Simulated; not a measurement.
# C₃H₁₁GaO: one molecule under many settings

How do the results and run time of C₃H₁₁GaO respond when the settings are drawn wide?

Program: an electronic-structure code, Gaussian basis. Level of theory: the settings change from run to run. These are calculated values, not measurements.

### Step 1. The molecule

The geometry comes from an earlier relaxation with PBE0-D4 in a triple-zeta def2 set; it is a stationary point, not always the lowest conformer.

SMILES `C[OH+][GaH-]([CH3])[CH3]`, 16 atoms, charge 0, spin multiplicity 1.

Atoms are counted from 1 here; the program's logs count them from 0.

Bond lengths: C1–O2 1.426 Å, C1–H6 1.088 Å, C1–H7 1.092 Å, C1–H8 1.092 Å, O2–Ga3 2.186 Å, O2–H9 0.962 Å, Ga3–C4 1.990 Å, Ga3–C5 1.983 Å, Ga3–H10 1.585 Å, C4–H11 1.094 Å, C4–H12 1.094 Å, C4–H13 1.093 Å, C5–H14 1.094 Å, C5–H15 1.094 Å, C5–H16 1.092 Å. Angles: O2–C1–H6 106.3°, O2–C1–H7 111.3°, O2–C1–H8 110.3°, H6–C1–H7 109.2°, H6–C1–H8 109.4°, H7–C1–H8 110.2°, C1–O2–Ga3 117.5°, C1–O2–H9 109.9°, Ga3–O2–H9 110.6°, O2–Ga3–C4 98.3°, O2–Ga3–C5 96.3°, O2–Ga3–H10 94.8°, C4–Ga3–C5 118.4°, C4–Ga3–H10 117.9°, C5–Ga3–H10 120.0°, Ga3–C4–H11 109.7°, Ga3–C4–H12 112.0°, Ga3–C4–H13 112.7° and more.

### Step 2. RPBE/6-31G*

Options: the search for lower states set to full.

File in.yaml:

```yaml
crystal:
  periodic: [false, false, false]
  atoms:
    - {symbol: C, position_ang: [-0.163840, 0.696257, -2.210612]}
    - {symbol: O, position_ang: [0.054963, 1.088878, -0.857365]}
    - {symbol: Ga, position_ang: [-0.638938, -0.267022, 0.710954]}
    - {symbol: C, position_ang: [0.447434, -1.858654, 0.213942]}
    - {symbol: C, position_ang: [-0.038161, 0.843209, 2.240804]}
    - {symbol: H, position_ang: [-1.220591, 0.448314, -2.290496]}
    - {symbol: H, position_ang: [0.431757, -0.181930, -2.470500]}
    - {symbol: H, position_ang: [0.067254, 1.522511, -2.885979]}
    - {symbol: H, position_ang: [0.981311, 1.311485, -0.726552]}
    - {symbol: H, position_ang: [-2.156241, -0.231065, 0.253877]}
    - {symbol: H, position_ang: [0.285526, -2.658252, 0.943429]}
    - {symbol: H, position_ang: [1.519598, -1.639930, 0.217132]}
    - {symbol: H, position_ang: [0.180326, -2.262788, -0.765771]}
    - {symbol: H, position_ang: [-0.356024, 0.386105, 3.182599]}
    - {symbol: H, position_ang: [1.051200, 0.933546, 2.283220]}
    - {symbol: H, position_ang: [-0.468574, 1.846636, 2.205414]}
basis:
  gaussian: {orbitals: "6-31G*"}
hamiltonian: {xc: {name: RPBE}}
scf: {lower_state_search: full}
output: {forces: true}
```

Command:

```console
$ dft run in.yaml --threads 4 --pin off --events-out ev --progress --plain --max-ram 11315MiB
```

Log:

```text
Functional definition: RPBE
  name "RPBE"
  cite "Hammer, Hansen & Nørskov, Phys. Rev. B 59, 7413 (1999) doi:10.1103/PhysRevB.59.7413"
  cite "Perdew, Burke & Ernzerhof, Phys. Rev. Lett. 77, 3865 (1996) doi:10.1103/PhysRevLett.77.3865"
  parameter kappa = 0.804
  parameter beta = 0.06672455060314922
  exchange = rpbe_x(kappa = kappa, mu = beta*pi^2/3)
  correlation = pbe_c(beta = beta)
1528 factors; their error is unknown
mean field evaluation 1: about -57689.9172 eV, gradient 8.5e1 eV
mean field evaluation 2: about -57668.4780 eV, gradient 1.3e2 eV
mean field evaluation 4: about -57705.5346 eV, gradient 8.3e0 eV
mean field evaluation 8: about -57705.6645 eV, gradient 1.4e-1 eV
mean field evaluation 16: about -57705.5973 eV, gradient 7.8e-4 eV
mean field -57705.59730985 eV, -2120.6415868782 hartree, gradient 2.6e-5 eV, S^2 0.000000; 0 other end points of the search recorded, 0 dependent functions left out
the calculation of the forces begins
reference -57705.59735565 eV, -2120.6415885615 hartree; 34, 34 occupied and 83, 83 virtual orbitals, 1528 factors
Total energy: -57705.59735565 eV, -2120.6415885615 hartree
Atom 0 at    -0.163840     0.696257    -2.210612 Å, force     0.047736    -0.114313    -0.368457 eV/Å
Atom 1 at     0.054963     1.088878    -0.857365 Å, force    -0.725004     0.328882     0.425633 eV/Å
Atom 2 at    -0.638938    -0.267022     0.710954 Å, force    -0.094461    -0.159007     0.150245 eV/Å
Atom 3 at     0.447434    -1.858654     0.213942 Å, force    -0.051790     0.050046     0.023716 eV/Å
Atom 4 at    -0.038161     0.843209     2.240804 Å, force    -0.030337    -0.023405    -0.054710 eV/Å
Atom 5 at    -1.220591     0.448314    -2.290496 Å, force    -0.369521    -0.073662    -0.014947 eV/Å
Atom 6 at     0.431757    -0.181930    -2.470500 Å, force     0.209386    -0.332146    -0.170106 eV/Å
Atom 7 at     0.067254     1.522511    -2.885979 Å, force     0.087727     0.317992    -0.295149 eV/Å
Atom 8 at     0.981311     1.311485    -0.726552 Å, force     0.817730     0.137739     0.090501 eV/Å
Atom 9 at    -2.156241    -0.231065     0.253877 Å, force    -0.251352     0.006701    -0.060823 eV/Å
Atom 10 at     0.285526    -2.658252     0.943429 Å, force    -0.059273    -0.287305     0.263879 eV/Å
Atom 11 at     1.519598    -1.639930     0.217132 Å, force     0.389754     0.055792    -0.002733 eV/Å
Atom 12 at     0.180326    -2.262788    -0.765771 Å, force    -0.090857    -0.152768    -0.349883 eV/Å
Atom 13 at    -0.356024     0.386105     3.182599 Å, force    -0.118203    -0.166696     0.337433 eV/Å
Atom 14 at     1.051200     0.933546     2.283220 Å, force     0.393058     0.044818     0.029601 eV/Å
Atom 15 at    -0.468574     1.846636     2.205414 Å, force    -0.154593     0.367334    -0.004199 eV/Å
Dipole moment:     0.465001     0.282851    -0.609717 e Å
```

Run time: 1.7 s. Hardware: 4 threads of Arm Neoverse V2, shared host.

Largest force 0.903 eV/Å, dipole 3.93 D.

### Step 3. SPW92/6-31G*

Set apart from the defaults: the search for lower states set to off.

Edit in.yaml of step 2 so:

```diff
@@ -21,4 +21,3 @@
   gaussian: {orbitals: "6-31G*"}
-hamiltonian: {xc: {name: RPBE}}
-scf: {lower_state_search: full}
-output: {forces: true}
+hamiltonian: {xc: {name: SPW92}}
+scf: {lower_state_search: off}
```

Launched as before.

Log:

```text
Functional definition: SPW92
  name "SPW92"
  cite "Dirac, Proc. Camb. Phil. Soc. 26, 376 (1930) doi:10.1017/S0305004100016108"
  cite "Slater, Phys. Rev. 81, 385 (1951) doi:10.1103/PhysRev.81.385"
  cite "Perdew & Wang, Phys. Rev. B 45, 13244 (1992) doi:10.1103/PhysRevB.45.13244"
  exchange = slater_x
  correlation = pw_c
these checks for a lower state are left out or cut short: stability, starts, cluster_reference, orbital_swaps, neighbouring_geometries, increment
1528 factors; their error is unknown
mean field evaluation 1: about -57560.4205 eV, gradient 9.3e1 eV
mean field evaluation 2: about -57532.7707 eV, gradient 1.4e2 eV
mean field evaluation 4: about -57578.4386 eV, gradient 1.1e1 eV
mean field evaluation 8: about -57578.6509 eV, gradient 1.7e-1 eV
mean field evaluation 16: about -57578.5858 eV, gradient 1.4e-4 eV
mean field -57578.58578453 eV, -2115.9739994142 hartree, gradient 2.7e-6 eV, S^2 0.000000; 0 other end points of the search recorded, 0 dependent functions left out
reference -57578.58582852 eV, -2115.9740010308 hartree; 34, 34 occupied and 83, 83 virtual orbitals, 1528 factors
Total energy: -57578.58582852 eV, -2115.9740010308 hartree
Checks for a lower state left out: stability, starts, cluster_reference, orbital_swaps, neighbouring_geometries, increment
```

Wall time 0.55 s (4 threads of Arm Neoverse V2, shared host).

### Step 4. BLYP/x2c-TZVPPall

Set apart from the defaults: D4 dispersion.

Edit in.yaml of step 3 so:

```diff
@@ -20,4 +20,4 @@
 basis:
-  gaussian: {orbitals: "6-31G*"}
-hamiltonian: {xc: {name: SPW92}}
-scf: {lower_state_search: off}
+  gaussian: {orbitals: x2c-TZVPPall}
+hamiltonian: {xc: {name: BLYP}, dispersion: d4}
+output: {forces: true}
```

Same command.

Log:

```text
Functional definition: BLYP
  name "BLYP"
  cite "Becke, Phys. Rev. A 38, 3098 (1988) doi:10.1103/PhysRevA.38.3098"
  cite "Lee, Yang & Parr, Phys. Rev. B 37, 785 (1988) doi:10.1103/PhysRevB.37.785"
  parameter beta = 0.0042
  parameter a = 0.04918
  parameter b = 0.132
  parameter c = 0.2533
  parameter d = 0.349
  exchange = b88_x(beta = beta)
  correlation = lyp_c(a = a, b = b, c = c, d = d)
1702 factors; their error is unknown
mean field evaluation 1: about -58210.8470 eV, gradient 1.2e2 eV
mean field evaluation 2: about -58162.2064 eV, gradient 1.8e2 eV
mean field evaluation 4: about -58237.4435 eV, gradient 2.0e1 eV
mean field evaluation 8: about -58238.1731 eV, gradient 3.7e-1 eV
mean field evaluation 16: about -58238.1317 eV, gradient 9.3e-3 eV
mean field -58238.13168688 eV, -2140.2118642693 hartree, gradient 1.6e-5 eV, S^2 0.000000; 0 other end points of the search recorded, 0 dependent functions left out
the calculation of the forces begins
reference -58238.13214712 eV, -2140.2118811827 hartree; 34, 34 occupied and 292, 292 virtual orbitals, 1702 factors
Total energy: -58238.79508478 eV, -2140.2362436927 hartree
Relativity: scalar
Atom 0 at    -0.163840     0.696257    -2.210612 Å, force    -0.102277    -0.175291    -0.635861 eV/Å
Atom 1 at     0.054963     1.088878    -0.857365 Å, force    -0.265614     0.276559     0.541138 eV/Å
Atom 2 at    -0.638938    -0.267022     0.710954 Å, force    -0.323116    -0.131258     0.093437 eV/Å
Atom 3 at     0.447434    -1.858654     0.213942 Å, force     0.056888    -0.096640    -0.038761 eV/Å
Atom 4 at    -0.038161     0.843209     2.240804 Å, force     0.029296     0.080745     0.084670 eV/Å
Atom 5 at    -1.220591     0.448314    -2.290496 Å, force    -0.142734    -0.036952    -0.020738 eV/Å
Atom 6 at     0.431757    -0.181930    -2.470500 Å, force     0.076299    -0.133730    -0.071105 eV/Å
Atom 7 at     0.067254     1.522511    -2.885979 Å, force     0.033561     0.112831    -0.127048 eV/Å
Atom 8 at     0.981311     1.311485    -0.726552 Å, force     0.483821     0.128118     0.098327 eV/Å
Atom 9 at    -2.156241    -0.231065     0.253877 Å, force     0.034413     0.007382     0.001909 eV/Å
Atom 10 at     0.285526    -2.658252     0.943429 Å, force    -0.030209    -0.102205     0.105459 eV/Å
Atom 11 at     1.519598    -1.639930     0.217132 Å, force     0.141637     0.043735    -0.001666 eV/Å
Atom 12 at     0.180326    -2.262788    -0.765771 Å, force    -0.035373    -0.043344    -0.132074 eV/Å
Atom 13 at    -0.356024     0.386105     3.182599 Å, force    -0.049919    -0.073504     0.120814 eV/Å
Atom 14 at     1.051200     0.933546     2.283220 Å, force     0.150387     0.009112    -0.008424 eV/Å
Atom 15 at    -0.468574     1.846636     2.205414 Å, force    -0.057059     0.134443    -0.010077 eV/Å
Dipole moment:     0.418997     0.280783    -0.597101 e Å
```

Wall time 4.7 s (4 threads of Arm Neoverse V2, shared host).

Largest force 0.667 eV/Å, dipole 3.75 D.

### Step 5. wB97/aug-cc-pVTZ

This run has charge +1, multiplicity 2, atoms shaken by 0.15 Å.

File in.yaml:

```yaml
crystal:
  periodic: [false, false, false]
  atoms:
    - {symbol: C, position_ang: [0.023361, 0.790701, -2.231507]}
    - {symbol: O, position_ang: [0.086520, 1.014330, -0.843693]}
    - {symbol: Ga, position_ang: [-0.238703, -0.388545, 0.652610]}
    - {symbol: C, position_ang: [0.442657, -1.934214, 0.201144]}
    - {symbol: C, position_ang: [-0.116579, 0.600623, 2.092484]}
    - {symbol: H, position_ang: [-1.091157, 0.209292, -2.086152]}
    - {symbol: H, position_ang: [0.420431, -0.236455, -2.404009]}
    - {symbol: H, position_ang: [-0.129185, 1.600337, -2.855902]}
    - {symbol: H, position_ang: [1.100710, 1.234264, -0.874972]}
    - {symbol: H, position_ang: [-2.299044, -0.455780, 0.134219]}
    - {symbol: H, position_ang: [0.530449, -2.610616, 1.015023]}
    - {symbol: H, position_ang: [1.519699, -1.482948, 0.474939]}
    - {symbol: H, position_ang: [0.492621, -2.171439, -0.884754]}
    - {symbol: H, position_ang: [-0.539493, 0.379445, 3.349707]}
    - {symbol: H, position_ang: [1.215404, 0.978795, 2.292028]}
    - {symbol: H, position_ang: [-0.333894, 1.944514, 2.166512]}
basis:
  gaussian: {orbitals: aug-cc-pVTZ}
total_charge: 1
magnetization: {spin_polarized: true, initial_magnetization: 1}
hamiltonian: {xc: {name: wB97}}
```

Same command.

Log:

```text
Functional definition: wB97
  name "wB97"
  cite "Chai & Head-Gordon, J. Chem. Phys. 128, 084106 (2008) doi:10.1063/1.2834918"
  cite "Becke, J. Chem. Phys. 107, 8554 (1997) doi:10.1063/1.475007"
  parameter omega = 0.4/bohr
  parameter cx1 = 1.13116
  parameter cx2 = -2.74915
  parameter cx3 = 12.0900
  parameter cx4 = -5.71642
  parameter css1 = -2.55352
  parameter css2 = 11.8926
  parameter css3 = -26.9452
  parameter css4 = 17.0927
  parameter cos1 = 3.99051
  parameter cos2 = -17.0066
  parameter cos3 = 1.07292
  parameter cos4 = 8.88211
  # The coefficients of nought are those of the uniform gas.
  exchange = spin_sum(e_x_unif_sr(omega)*poly(b97_u_x, 1, cx1, cx2, cx3, cx4)) + exact_x_lr(omega)
  correlation = spin_sum(e_c_pw_same_spin*poly(b97_u_same, 1, css1, css2, css3, css4))
      + integral(e_c_pw_opposite_spin*poly(b97_u_opposite, 1, cos1, cos2, cos3, cos4))
1951 factors; their error is unknown
1093 factors; integrals over basis functions are off by at most 2.5e-5 eV
mean field evaluation 1: about -57692.8532 eV, gradient 5.8e1 eV
mean field evaluation 2: about -57696.2588 eV, gradient 5.4e1 eV
mean field evaluation 4: about -57707.0247 eV, gradient 3.0e0 eV
mean field evaluation 8: about -57707.1045 eV, gradient 2.5e-1 eV
mean field evaluation 16: about -57707.0550 eV, gradient 1.1e-2 eV
mean field -57707.05496881 eV, -2120.6951548570 hartree, gradient 5.8e-5 eV, S^2 0.755137; 0 other end points of the search recorded, 0 dependent functions left out
reference -57707.05495263 eV, -2120.6951542623 hartree; 34, 33 occupied and 462, 463 virtual orbitals, 1951 factors
Total energy: -57707.05495263 eV, -2120.6951542623 hartree
```

It took 60 s on 4 threads of Arm Neoverse V2, shared host; peak memory 2.9 GiB.

⟨S²⟩ 0.755.

### Step 6. B97M-V/aug-pcseg-2

This run has unrestricted orbitals, atoms shaken by 0.15 Å.

File in.yaml:

```yaml
crystal:
  periodic: [false, false, false]
  atoms:
    - {symbol: C, position_ang: [-0.293980, 0.678988, -2.269177]}
    - {symbol: O, position_ang: [-0.222997, 1.163532, -0.737717]}
    - {symbol: Ga, position_ang: [-0.553759, -0.239791, 0.729205]}
    - {symbol: C, position_ang: [0.247148, -1.703289, 0.397862]}
    - {symbol: C, position_ang: [0.055511, 0.741228, 2.440394]}
    - {symbol: H, position_ang: [-1.257846, 0.585967, -2.329832]}
    - {symbol: H, position_ang: [0.472979, 0.008543, -2.332311]}
    - {symbol: H, position_ang: [0.128581, 1.401743, -3.023712]}
    - {symbol: H, position_ang: [0.566588, 1.011456, -0.458278]}
    - {symbol: H, position_ang: [-2.191824, 0.038296, 0.321102]}
    - {symbol: H, position_ang: [0.342580, -2.674190, 0.673293]}
    - {symbol: H, position_ang: [1.817474, -1.622864, 0.285607]}
    - {symbol: H, position_ang: [0.055840, -2.376467, -0.925822]}
    - {symbol: H, position_ang: [-0.004153, 0.352706, 3.218654]}
    - {symbol: H, position_ang: [0.821146, 0.998831, 2.239839]}
    - {symbol: H, position_ang: [-0.418170, 1.784284, 2.344790]}
basis:
  gaussian: {orbitals: aug-pcseg-2}
magnetization: {spin_polarized: true, initial_magnetization: 0}
hamiltonian: {xc: {name: B97M-V}}
output: {forces: true}
```

The command is unchanged.

Log:

```text
Functional definition: B97M-V
  name "B97M-V"
  cite "Mardirossian & Head-Gordon, J. Chem. Phys. 142, 074111 (2015) doi:10.1063/1.4907719"
  cite "Becke, J. Chem. Phys. 107, 8554 (1997) doi:10.1063/1.475007"
  cite "Vydrov & Van Voorhis, J. Chem. Phys. 133, 244103 (2010) doi:10.1063/1.3521275"
  # Of w^i u^j: cxij and so on, Table III.
  parameter cx00 = 1.000
  parameter cx01 = 1.308
  parameter cx02 = 1.901
  parameter cx10 = 0.416
  parameter cx11 = 3.070
  parameter css00 = 1.000
  parameter css02 = -1.855
  parameter css10 = -5.668
  parameter css32 = -20.497
  parameter css42 = -20.364
  parameter cos00 = 1.000
  parameter cos01 = 1.573
  parameter cos03 = -6.298
  parameter cos10 = 2.535
  parameter cos32 = -6.427
  parameter b = 6.0
  parameter c = 0.01
  gx(w, u) = cx00 + cx01*u + cx02*u^2 + (cx10 + cx11*u)*w
  gss(w, u) = css00 + css02*u^2 + css10*w + (css32*w^3 + css42*w^4)*u^2
  gos(w, u) = cos00 + cos01*u + cos03*u^3 + cos10*w + cos32*w^3*u^2
  exchange = spin_sum(e_x_unif_s*gx(b97_w, b97_u_x))
  correlation = spin_sum(e_c_pw_mod_same_spin*gss(b97_w, b97_u_same))
      + integral(e_c_pw_mod_opposite_spin*gos(b97_w_opposite, b97_u_opposite)) + vv10(b, c)
1930 factors; their error is unknown
mean field evaluation 1: about -57671.7381 eV, gradient 7.6e1 eV
mean field evaluation 2: about -57596.3711 eV, gradient 1.1e2 eV
mean field evaluation 4: about -57697.4484 eV, gradient 1.4e1 eV
mean field evaluation 8: about -57698.1049 eV, gradient 2.8e-1 eV
mean field evaluation 16: about -57698.0269 eV, gradient 2.3e-3 eV
mean field -57698.02692518 eV, -2120.3633803730 hartree, gradient 8.1e-5 eV, S^2 0.000000; 0 other end points of the search recorded, 0 dependent functions left out
the calculation of the forces begins
reference -57698.02706343 eV, -2120.3633854538 hartree; 34, 34 occupied and 462, 462 virtual orbitals, 1930 factors
Total energy: -57698.02706343 eV, -2120.3633854538 hartree
Atom 0 at    -0.293980     0.678988    -2.269177 Å, force     5.032907     4.245443     2.064807 eV/Å
Atom 1 at    -0.222997     1.163532    -0.737717 Å, force    -6.699565     1.177351    -4.926341 eV/Å
Atom 2 at    -0.553759    -0.239791     0.729205 Å, force    -5.919719     5.311944     3.072581 eV/Å
Atom 3 at     0.247148    -1.703289     0.397862 Å, force     7.044003    -5.767336    -7.172799 eV/Å
Atom 4 at     0.055511     0.741228     2.440394 Å, force   -16.197789     2.895334   -10.034814 eV/Å
Atom 5 at    -1.257846     0.585967    -2.329832 Å, force    -4.886847    -1.589590    -0.845982 eV/Å
Atom 6 at     0.472979     0.008543    -2.332311 Å, force     0.605835    -3.007442     0.002517 eV/Å
Atom 7 at     0.128581     1.401743    -3.023712 Å, force    -0.974797     0.368551     1.420582 eV/Å
Atom 8 at     0.566588     1.011456    -0.458278 Å, force     8.523117    -0.444002     1.759024 eV/Å
Atom 9 at    -2.191824     0.038296     0.321102 Å, force     0.874536    -0.623869     0.409913 eV/Å
Atom 10 at     0.342580    -2.674190     0.673293 Å, force    -0.264250    -2.483847     2.233130 eV/Å
Atom 11 at     1.817474    -1.622864     0.285607 Å, force    -3.897166     0.252551     0.175254 eV/Å
Atom 12 at     0.055840    -2.376467    -0.925822 Å, force     0.397235     2.446876     2.907770 eV/Å
Atom 13 at    -0.004153     0.352706     3.218654 Å, force    -1.428520    -6.102170    12.198261 eV/Å
Atom 14 at     0.821146     0.998831     2.239839 Å, force    18.032796     5.023313    -4.055457 eV/Å
Atom 15 at    -0.418170     1.784284     2.344790 Å, force    -0.241777    -1.703107     0.791556 eV/Å
Dipole moment:     0.521393     0.072976    -0.767966 e Å
```

Wall time 78 s (4 threads of Arm Neoverse V2, shared host); peak memory 1.7 GiB.

Largest force 19.273 eV/Å, dipole 4.47 D, ⟨S²⟩ 0.000.

(Continued in part 2 of 2.)
